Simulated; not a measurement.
# Fac-TiCl3(THF)3 (C12H24Cl3O3Ti): the relaxed shape and its frontier levels

Aim: characterise fac-TiCl3(THF)3 (C12H24Cl3O3Ti) as a doublet: its structure, frontier levels and distribution of charge and spin.

Program: an electronic-structure code, Gaussian basis. Level of theory: UKS PBE0-D4/def2-TZVP. These are calculated values, not measurements.

The runs, in order: a search for the lowest solution at PBE0-D4/def2-SVP; a single point at PBE0-D4/def2-TZVP.

2 further runs of the same task are left out: 2 set aside as unsound or not needed.

### 1 The relaxed structure

The doublet was relaxed beforehand with r2SCAN-D4/def2-SVP.

43 atoms, charge 0, spin multiplicity 2.

Atoms are counted from 1 here; the program's logs count them from 0.

Bond lengths: C1–C2 1.517 Å, C1–O16 1.448 Å, C1–H20 1.101 Å, C1–H21 1.103 Å, C2–C3 1.528 Å, C2–H22 1.101 Å, C2–H23 1.104 Å, C3–C4 1.520 Å, C3–H24 1.103 Å, C3–H25 1.100 Å, C4–O16 1.466 Å, C4–H26 1.097 Å, C4–H27 1.104 Å, C5–C6 1.518 Å, C5–O17 1.447 Å, C5–H28 1.101 Å, C5–H29 1.103 Å, C6–C7 1.528 Å and more. Angles: C2–C1–O16 104.7°, C2–C1–H20 114.8°, C2–C1–H21 111.4°, O16–C1–H20 108.0°, O16–C1–H21 108.3°, H20–C1–H21 109.4°, C1–C2–C3 100.9°, C1–C2–H22 112.2°, C1–C2–H23 110.8°, C3–C2–H22 113.7°, C3–C2–H23 110.9°, H22–C2–H23 108.3°, C2–C3–C4 102.5°, C2–C3–H24 110.0°, C2–C3–H25 113.9°, C4–C3–H24 109.4°, C4–C3–H25 112.3°, H24–C3–H25 108.6° and more.

No spin-orbit coupling is included.

Bonds by kind at the end (by distance):

| bond | count | shortest (Å) | longest (Å) |
| --- | --- | --- | --- |
| C–C | 9 | 1.517 | 1.528 |
| C–O | 6 | 1.447 | 1.466 |
| O–Ti | 3 | 2.207 | 2.232 |
| Cl–Ti | 3 | 2.318 | 2.339 |
| C–H | 24 | 1.097 | 1.104 |

### 2 Searching for the lowest solution, PBE0-D4/def2-SVP

start.molden holds the orbitals of an earlier run on this state, given as this run's starting guess.

in.yaml reads:

```yaml
crystal:
  periodic: [false, false, false]
  atoms:
    - {symbol: C, position_ang: [1.167090, -0.493126, -1.903648]}
    - {symbol: C, position_ang: [1.520334, -0.134614, -3.334951]}
    - {symbol: C, position_ang: [2.301188, 1.161134, -3.123855]}
    - {symbol: C, position_ang: [1.494747, 1.857720, -2.040095]}
    - {symbol: C, position_ang: [-1.968358, 1.061263, -0.473874]}
    - {symbol: C, position_ang: [-3.406015, 1.413409, -0.137795]}
    - {symbol: C, position_ang: [-3.211474, 2.268568, 1.113308]}
    - {symbol: C, position_ang: [-2.121245, 1.515530, 1.856468]}
    - {symbol: C, position_ang: [-0.484626, -1.937683, 1.080382]}
    - {symbol: C, position_ang: [-0.108609, -3.366055, 1.430293]}
    - {symbol: C, position_ang: [1.172639, -3.144019, 2.232348]}
    - {symbol: C, position_ang: [1.867414, -2.053841, 1.436085]}
    - {symbol: Cl, position_ang: [0.679435, 0.540644, 3.232746]}
    - {symbol: Cl, position_ang: [3.197199, 0.828562, 0.658237]}
    - {symbol: Cl, position_ang: [0.530440, 3.219265, 0.733182]}
    - {symbol: O, position_ang: [0.878912, 0.775200, -1.267632]}
    - {symbol: O, position_ang: [-1.326759, 0.872349, 0.809440]}
    - {symbol: O, position_ang: [0.779526, -1.265741, 0.851356]}
    - {symbol: Ti, position_ang: [0.880145, 0.936847, 0.958203]}
    - {symbol: H, position_ang: [0.281627, -1.137596, -1.794487]}
    - {symbol: H, position_ang: [2.022376, -0.955383, -1.381703]}
    - {symbol: H, position_ang: [2.102118, -0.926976, -3.830113]}
    - {symbol: H, position_ang: [0.608088, 0.048168, -3.929231]}
    - {symbol: H, position_ang: [3.310647, 0.935877, -2.741768]}
    - {symbol: H, position_ang: [2.398818, 1.775346, -4.031563]}
    - {symbol: H, position_ang: [2.101676, 2.462151, -1.354188]}
    - {symbol: H, position_ang: [0.673683, 2.476279, -2.441386]}
    - {symbol: H, position_ang: [-1.843969, 0.135639, -1.056816]}
    - {symbol: H, position_ang: [-1.459811, 1.888905, -0.996895]}
    - {symbol: H, position_ang: [-3.908512, 1.941655, -0.961893]}
    - {symbol: H, position_ang: [-3.986874, 0.504369, 0.095443]}
    - {symbol: H, position_ang: [-2.840988, 3.268310, 0.833647]}
    - {symbol: H, position_ang: [-4.123908, 2.388606, 1.716335]}
    - {symbol: H, position_ang: [-1.451705, 2.158884, 2.440874]}
    - {symbol: H, position_ang: [-2.513488, 0.714996, 2.505943]}
    - {symbol: H, position_ang: [-1.095415, -1.833782, 0.170287]}
    - {symbol: H, position_ang: [-0.992149, -1.434034, 1.919966]}
    - {symbol: H, position_ang: [-0.903042, -3.875863, 1.996140]}
    - {symbol: H, position_ang: [0.097157, -3.952853, 0.518277]}
    - {symbol: H, position_ang: [0.929345, -2.764533, 3.238422]}
    - {symbol: H, position_ang: [1.794280, -4.045736, 2.336817]}
    - {symbol: H, position_ang: [2.487987, -1.377707, 2.037713]}
    - {symbol: H, position_ang: [2.470082, -2.450135, 0.599978]}
basis:
  gaussian: {orbitals: def2-SVP, fitting: {mean_field: def2-universal-jkfit}, initial_orbitals: start.molden}
magnetization: {spin_polarized: true, initial_magnetization: 1}
hamiltonian: {xc: pbe0, dispersion: d4}
output: {orbitals: {seedname: orbitals}}
```

Started as:

```sh
> dft run in.yaml --threads 2 --pin off --events-out ev --progress --plain --max-ram 22528MiB --backend cuda --devices 0, --max-vram 18GiB
```

What it wrote:

```text
Functional definition: PBE0
  name "PBE0"
  cite "Adamo & Barone, J. Chem. Phys. 110, 6158 (1999) doi:10.1063/1.478522"
  cite "Perdew, Burke & Ernzerhof, Phys. Rev. Lett. 77, 3865 (1996) doi:10.1103/PhysRevLett.77.3865"
  parent pbe
  parameter a = 0.25
  parameter kappa = 0.804
  parameter beta = 0.06672455060314922
  exchange = (1 - a)*pbe_x(kappa = kappa, mu = beta*pi^2/3) + a*exact_x
  correlation = pbe_c(beta = beta)
2211 factors; integrals over basis functions are off by at most 2.2e-1 eV
mean field evaluation 1: about -79598.5251 eV, gradient 5.5e0 eV
mean field evaluation 2: about -79598.6872 eV, gradient 2.0e-1 eV
mean field evaluation 4: about -79598.6889 eV, gradient 3.5e-3 eV
mean field evaluation 8: about -79598.6889 eV, gradient 2.5e-5 eV
mean field evaluation 16: about -79597.4236 eV, gradient 1.5e1 eV
mean field evaluation 32: about -79598.6889 eV, gradient 1.9e-3 eV
mean field evaluation 64: about -79598.6442 eV, gradient 1.9e-1 eV
mean field -79598.68887430 eV, -2925.1978622014 hartree, gradient 7.1e-6 eV, S^2 0.753817; 7 other end points of the search recorded, 0 dependent functions left out
reference -79598.68894837 eV, -2925.1978649234 hartree; 97, 96 occupied and 318, 319 virtual orbitals, 2211 factors
Total energy: -79600.10248123 eV, -2925.2498112979 hartree
```

Wall time 18 s (1 × H100 (card shared with other runs) with 2 threads of AMD EPYC 7R13, shared host); peak host memory 1 GiB.

HOMO -5.17 eV, LUMO -1.39 eV (over both spins); ⟨S²⟩ 0.754 (pure: 0.75).

### 3 Single point, PBE0-D4/def2-TZVP

Changes to in.yaml since step 2:

```diff
@@ -47,5 +47,6 @@
 basis:
-  gaussian: {orbitals: def2-SVP, fitting: {mean_field: def2-universal-jkfit}, initial_orbitals: start.molden}
+  gaussian: {orbitals: def2-TZVP, fitting: {mean_field: def2-universal-jkfit}, initial_orbitals: start.molden}
 magnetization: {spin_polarized: true, initial_magnetization: 1}
 hamiltonian: {xc: pbe0, dispersion: d4}
+scf: {omitted_lower_state_checks: [starts]}
 output: {orbitals: {seedname: orbitals}}
```

Same command.

What it wrote, shortened:

```text
Functional definition: PBE0
  name "PBE0"
  cite "Adamo & Barone, J. Chem. Phys. 110, 6158 (1999) doi:10.1063/1.478522"
  cite "Perdew, Burke & Ernzerhof, Phys. Rev. Lett. 77, 3865 (1996) doi:10.1103/PhysRevLett.77.3865"
  parent pbe
[...]
2211 factors; integrals over basis functions are off by at most 8.7e-1 eV
[...]
mean field -79634.71266314 eV, -2926.5217120233 hartree, gradient 4.8e-6 eV, S^2 0.753550; 0 other end points of the search recorded, 0 dependent functions left out
reference -79634.71272208 eV, -2926.5217141895 hartree; 97, 96 occupied and 668, 669 virtual orbitals, 2211 factors
Total energy: -79636.12625494 eV, -2926.5736605640 hartree
Checks for a lower state left out: starts
```

Wall time 13 s (1 × H100 (card shared with other runs) with 2 threads of AMD EPYC 7R13, shared host); peak host memory 1.4 GiB.

HOMO -5.23 eV, LUMO -1.46 eV (over both spins); ⟨S²⟩ 0.754 (pure: 0.75).

Mulliken charges, from this run's orbitals:

C1 -0.07; C2 -0.16; C3 -0.17; C4 -0.09; C5 -0.08; C6 -0.16; C7 -0.17; C8 -0.09; C9 -0.08; C10 -0.16; C11 -0.18; C12 -0.09; Cl13 -0.40; Cl14 -0.41; Cl15 -0.41; O16 -0.30; O17 -0.30; O18 -0.30; Ti19 0.64; H20 0.10; H21 0.12; H22 0.12; H23 0.10; H24 0.13; H25 0.12; H26 0.18; H27 0.11; H28 0.10; H29 0.13; H30 0.12; H31 0.10; H32 0.13; H33 0.13; H34 0.17; H35 0.11; H36 0.10; H37 0.13; H38 0.12; H39 0.10; H40 0.13; H41 0.13; H42 0.18; H43 0.11

Mulliken spin populations:

C1 0.00; C2 0.00; C3 0.00; C4 0.00; C5 0.00; C6 0.00; C7 0.00; C8 0.00; C9 0.00; C10 0.00; C11 0.00; C12 0.00; Cl13 -0.01; Cl14 0.00; Cl15 -0.01; O16 -0.01; O17 -0.01; O18 -0.01; Ti19 1.05; H20 0.00; H21 0.00; H22 0.00; H23 0.00; H24 0.00; H25 0.00; H26 0.00; H27 0.00; H28 0.00; H29 0.00; H30 0.00; H31 0.00; H32 0.00; H33 0.00; H34 0.00; H35 0.00; H36 0.00; H37 0.00; H38 0.00; H39 0.00; H40 0.00; H41 0.00; H42 0.00; H43 0.00

Largest Mayer bond orders: C1–C2 1.04; C5–C6 1.03; C9–C10 1.03; C11–C12 1.02; C7–C8 1.02; C3–C4 1.02; Cl13–Ti19 1.01; C2–C3 1.01; C6–C7 1.01; C10–C11 1.01.

### 4 Results

| quantity | value |
| --- | --- |
| point group | C1 |
| near neighbours of the metal | Cl 2.32, Cl 2.34, Cl 2.32, O 2.23, O 2.21, O 2.21 Å |
| HOMO, LUMO at PBE0-D4/def2-TZVP (over both spins) | -5.23, -1.46 eV |
| ⟨S²⟩ | 0.754 |
| charge on the metal (Mulliken, PBE0-D4/def2-TZVP) | +0.64 e |
| spin on the metal (Mulliken) | 1.05 |

The metal has 6 near neighbours by the distance rule, from 2.21 to 2.34 Å. Of 1 unpaired electron, 1.05 sit on the metal by Mulliken's count, more than all: the ligands carry opposite spin. No usable vibrations, so a minimum isn't proven. Whether this spin is the lowest isn't tested here. The point group is read from a loosely relaxed geometry; soft torsions can leave it below the true symmetry.
